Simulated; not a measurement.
# Ta2O5: rattled cells

The task, for Ta2O5: see what random moves of the atoms cost.

Program: an electronic-structure code. Level of theory: DFT r2SCAN, scalar-relativistic, plane waves, PAW. These are calculated values, not measurements.

1 further run of the same task is left out (set aside as unsound or not needed). Runs told in other sessions of the task aren't counted.

### 1 The system as given

Symmetry: Pmmm, No. 47, orthorhombic system. The conventional cell has a = 3.666 Å, b = 3.857 Å, c = 6.456 Å, α = 90.00°, β = 90.00°, γ = 90.00°. Ta (site symmetry mmm) has 6 O at 1.93 to 2.17 Å in its first shell of neighbours. Around Ta (site symmetry mmm) lie 6 O at 1.83 to 2.07 Å. O (site symmetry mmm) has 2 Ta at 1.93 Å in its first shell of neighbours. O (site symmetry mm2) is surrounded by 3 Ta at 2.07 to 2.17 Å. O (site symmetry mmm) has 2 Ta at 1.83 Å in its first shell of neighbours.

As a file:

```cif
data_structure
_symmetry_space_group_name_H-M 'P 1'
_symmetry_Int_Tables_number 1
_cell_length_a 3.6657
_cell_length_b 3.8573
_cell_length_c 6.4562
_cell_angle_alpha 90.000
_cell_angle_beta 90.000
_cell_angle_gamma 90.000
_cell_volume 91.29
loop_
_atom_site_label
_atom_site_type_symbol
_atom_site_fract_x
_atom_site_fract_y
_atom_site_fract_z
_atom_site_occupancy
Ta1 Ta 0.50000 0.00000 0.50000 1
Ta2 Ta 0.00000 0.00000 0.00000 1
O1 O 0.50000 0.50000 0.50000 1
O2 O 0.00000 0.00000 0.67967 1
O3 O 0.00000 0.50000 0.00000 1
O4 O 0.50000 0.00000 0.00000 1
O5 O 0.00000 0.00000 0.32033 1
```

It goes back to an entry of the Materials Project, which need not be the stable form.

This cell was relaxed beforehand with the same method: volume 13.04 Å³/atom, gap on the mesh 0.64 eV.

### 2 Zero of energy

Reference values: F = -22737.8029 eV; pressure 0.02 GPa; largest force 0.000 eV/Å; gap on the mesh 0.64 eV. It was computed beforehand with the settings of the runs below.

### 3 The scan: rattled cells

All atoms are moved at random with no net shift, in some cells together with a random strain.

### 4 At rms move = 0.452 Å

Contents of input.yaml:

```yaml
crystal:
  lattice:
    - [3.6687928713, -0.0116578995, -0.0112975008]
    - [-0.0122675445, 3.8893626691, 0.0245673629]
    - [-0.0198978978, 0.041119329, 6.3940125792]
  atoms:
    - { symbol: Ta, position: [0.4205875682, -0.047629031, 0.483167709] }
    - { symbol: Ta, position: [-0.0371066318, -0.0632939524, -0.0094521949] }
    - { symbol: O, position: [0.4625074513, 0.6324754717, 0.4973977395] }
    - { symbol: O, position: [0.0821131477, 0.1509287885, 0.6849089421] }
    - { symbol: O, position: [0.0050513253, 0.4000407353, 0.0132077451] }
    - { symbol: O, position: [0.4657375188, 0.0346498773, 0.0140322173] }
    - { symbol: O, position: [0.1011096206, -0.1071718895, 0.316737842] }
basis:
  ecutwfc: 500
kpoints:
  mp_grid: { grid: [8, 8, 4] }
hamiltonian:
  xc: r2scan
scf:
  occupations: { method: gaussian, width: 0.05 }
output:
  forces: true
  stress: true
  eigenvalues: true
```

Run with:

```bash
$ dft run input.yaml --threads 2 --pin off --max-ram 5120MiB --backend cpu --events-out ev --progress --plain --runs-dir out
```

Output, cut to the lines that bear on the results:

```text
Warning: RAYON_NUM_THREADS=2 ignored (pool sized by the plan → 2); use --threads N
[...]
Pseudopotentials: kind: paw
Pseudopotential: Ta, paw, valence charge 13, recommended cutoff 500 eV (meta_gga), Ta.paw
Pseudopotential: O, paw, valence charge 6, recommended cutoff 500 eV (meta_gga), O.paw
Functional definition: r2SCAN
[...]
Crystal: 7 atoms, lattice volume = 91.232 Å³
Basis set: ecut = 500 eV, 2317 PW (Γ), exchange–correlation on 108×120×192 points (64 copies of the dense FFT grid, shifted against one another)
Bands: 35, of which v1, the nominal top of the filled ones, is band 28 counted from 1 (27 counted from 0)
Symmetry: 1 space group operations
Space group: P1 (ITA 1), of the structure as read, at distance tolerance 4.5e-5 Å
k-points: 132 of 256 (time reversal used)
[...]
SCF iter   1: F=—  HF=-22718.675536 eV  |F-HF|=—  |Δ(HF+E_count)|=         —  Δρ=4.71e-2  dr2=1.62e0  dr2_τ=1.68e0  ethr=1.77e-3  ⟨swp⟩=6.0  Hψ=19811  notcnv=0
[...]
SCF iter  10: F=-22718.640698 eV  HF=-22718.640698 eV  |F-HF|=1.70e-8  |Δ(HF+E_count)|=   9.66e-8  Δρ=8.29e-6  dr2=5.48e-8  dr2_τ=6.84e-9  ethr=1.79e-10  ⟨swp⟩=5.7  Hψ=20398  notcnv=0
[...]
SCF converged after 10 iterations
Free energy (F): -22718.640698 eV
[...]
E sigma→0 (E₀):  -22718.640698 eV
Fermi energy:    9.778399 eV
[...]
--- Forces (eV/Å), atoms counted from 1 ---
  atom   1  Ta     0.98104378    89.77214481     2.17723714
  atom   2  Ta     0.28196231    -1.09227269    -1.37051598
  atom   3  O     12.85517053   -88.14359456     8.45210869
  atom   4  O     -2.06292784    -3.29296978     1.04328419
  atom   5  O     -1.50301862     6.08676886     1.17926159
  atom   6  O      3.44366795    -2.54139555     0.29667485
  atom   7  O    -13.99580964    -0.78890763   -11.77811239
[...]
--- Stress (GPa, compression-positive) ---
       42.478232     -23.297938      23.450381
      -23.297935     196.041582      -4.844706
       23.450370      -4.844705      29.109308
  P = ⅓ Tr σ = 89.2097 GPa (892.097 kbar)
--- Band table (eV; the first three rows and the last of 132) ---
[...]
```

It took 22 s on 2 threads of Oxide Virtual Turin-like (Zen 5), shared host; peak memory 0.77 GiB.

### 5 Point rms move = 0.378 Å

Contents of input.yaml:

```yaml
crystal:
  lattice:
    - [3.4853554158, 0.3061187852, -0.0025044205]
    - [0.3221271409, 4.180976306, 0.2116246015]
    - [-0.0044109492, 0.3542041381, 6.5941013571]
  atoms:
    - { symbol: Ta, position: [0.4746442968, 0.0309282187, 0.5383742786] }
    - { symbol: Ta, position: [-0.0751277617, 0.0686595376, -0.0307798116] }
    - { symbol: O, position: [0.5790297691, 0.4979464125, 0.5089819823] }
    - { symbol: O, position: [0.0861848477, 0.0200108912, 0.6951487103] }
    - { symbol: O, position: [0.0102638799, 0.3597394001, -0.0511765052] }
    - { symbol: O, position: [0.4640830885, 0.0607905856, 0.0029858974] }
    - { symbol: O, position: [-0.0390781202, -0.0380750457, 0.3364654482] }
basis:
  ecutwfc: 500
kpoints:
  mp_grid: { grid: [8, 8, 4] }
hamiltonian:
  xc: r2scan
scf:
  occupations: { method: gaussian, width: 0.05 }
output:
  forces: true
  stress: true
  eigenvalues: true
```

Run with:

```bash
$ dft run input.yaml --threads 2 --pin off --max-ram 5120MiB --backend cpu --events-out ev --progress --plain --runs-dir out
```

Output, cut to the lines that bear on the results:

```text
Warning: RAYON_NUM_THREADS=2 ignored (pool sized by the plan → 2); use --threads N
[...]
[... 4 set-up lines as earlier in the session ...]
[...]
Crystal: 7 atoms, lattice volume = 95.178 Å³
Basis set: ecut = 500 eV, 2443 PW (Γ), exchange–correlation on 108×128×200 points (64 copies of the dense FFT grid, shifted against one another)
Bands: 35, of which v1, the nominal top of the filled ones, is band 28 counted from 1 (27 counted from 0)
[... 1 set-up line as earlier in the session ...]
Space group: P1 (ITA 1), of the structure as read, at distance tolerance 4.6e-5 Å
k-points: 132 of 256 (time reversal used)
[...]
SCF iter   1: F=—  HF=-22719.632518 eV  |F-HF|=—  |Δ(HF+E_count)|=         —  Δρ=3.64e-2  dr2=1.04e0  dr2_τ=1.56e0  ethr=1.77e-3  ⟨swp⟩=6.0  Hψ=19741  notcnv=0  defer=3
[...]
SCF iter  11: F=-22719.704056 eV  HF=-22719.704056 eV  |F-HF|=1.49e-8  |Δ(HF+E_count)|=   1.38e-7  Δρ=6.03e-6  dr2=3.06e-8  dr2_τ=4.83e-9  ethr=1.79e-10  ⟨swp⟩=10.0  Hψ=19045  notcnv=0
[...]
SCF converged after 11 iterations
Free energy (F): -22719.704056 eV
[...]
E sigma→0 (E₀):  -22719.704056 eV
Fermi energy:    8.356801 eV
[...]
--- Forces (eV/Å), atoms counted from 1 ---
  atom   1  Ta     5.61432877     0.73431001    -9.45590907
  atom   2  Ta    -7.00656874   -65.94337167     6.98753616
  atom   3  O     -1.78137985    -1.53509670     1.70095913
  atom   4  O     -5.40872704    -2.04579759     0.97984520
  atom   5  O     13.21086169    71.59455563    -4.00599203
  atom   6  O     -5.80864570    -4.22627788     3.75694455
  atom   7  O      1.18015745     1.42165781     0.03662223
[...]
--- Stress (GPa, compression-positive) ---
       80.624065      26.991497     -14.278212
       26.991495     125.482209      -9.368858
      -14.278217      -9.368861      18.078546
  P = ⅓ Tr σ = 74.7283 GPa (747.283 kbar)
--- Band table (eV; the first three rows and the last of 132) ---
[...]
```

It took 24 s on 2 threads of Oxide Virtual Turin-like (Zen 5), shared host; peak memory 0.79 GiB.

### 6 Point rms move = 0.512 Å

Contents of input.yaml:

```yaml
crystal:
  lattice:
    - [3.6656528721, 0.0, 0.0]
    - [0.0, 3.8573466781, 0.0]
    - [0.0, 0.0, 6.4561877307]
  atoms:
    - { symbol: Ta, position: [0.4952242318, 0.014315548, 0.471737821] }
    - { symbol: Ta, position: [0.0195472401, 0.0813305527, 0.0540042416] }
    - { symbol: O, position: [0.5252876144, 0.4964464781, 0.5257328489] }
    - { symbol: O, position: [-0.0513187861, 0.0178435621, 0.6980780944] }
    - { symbol: O, position: [0.050688845, 0.4246732167, 0.1180483722] }
    - { symbol: O, position: [0.4516277953, -0.0144027506, -0.0867275468] }
    - { symbol: O, position: [0.0089430594, -0.020206607, 0.2191261688] }
basis:
  ecutwfc: 500
kpoints:
  mp_grid: { grid: [8, 8, 4] }
hamiltonian:
  xc: r2scan
scf:
  occupations: { method: gaussian, width: 0.05 }
output:
  forces: true
  stress: true
  eigenvalues: true
```

Run with:

```bash
$ dft run input.yaml --threads 2 --pin off --max-ram 5120MiB --backend cpu --events-out ev --progress --plain --runs-dir out
```

Output, cut to the lines that bear on the results:

```text
[...]
SCF converged after 13 iterations
Free energy (F): -22691.716004 eV
[...]
E sigma→0 (E₀):  -22691.716004 eV
Entropy (-TS):   -0.000000 eV (-0.000 meV/atom)
Fermi energy:    8.849974 eV
[...]
--- Forces (eV/Å), atoms counted from 1 ---
  atom   1  Ta     1.33322240    -0.09667714     9.18549247
  atom   2  Ta    -2.98586011    16.24834728  -176.48958341
  atom   3  O     -0.91906128     0.14088465    -2.49961824
  atom   4  O     -0.43918168    -0.40946370    -6.99473022
  atom   5  O      3.77152491    44.94431445    13.00824558
  atom   6  O      5.19937619    -0.70277310     1.08659189
  atom   7  O     -5.96001938   -60.12459690   162.70355004
[...]
--- Stress (GPa, compression-positive) ---
        2.730360       9.240747     -16.923121
        9.240739     146.601697     -81.244088
      -16.923106     -81.244075     301.206742
  P = ⅓ Tr σ = 150.1796 GPa (1501.796 kbar)
--- Band table (eV; the first three rows and the last of 132) ---
[...]
```

It took 33 s on 2 threads of Oxide Virtual Turin-like (Zen 5), shared host; peak memory 0.76 GiB.

(Continued in part 2 of 2.)
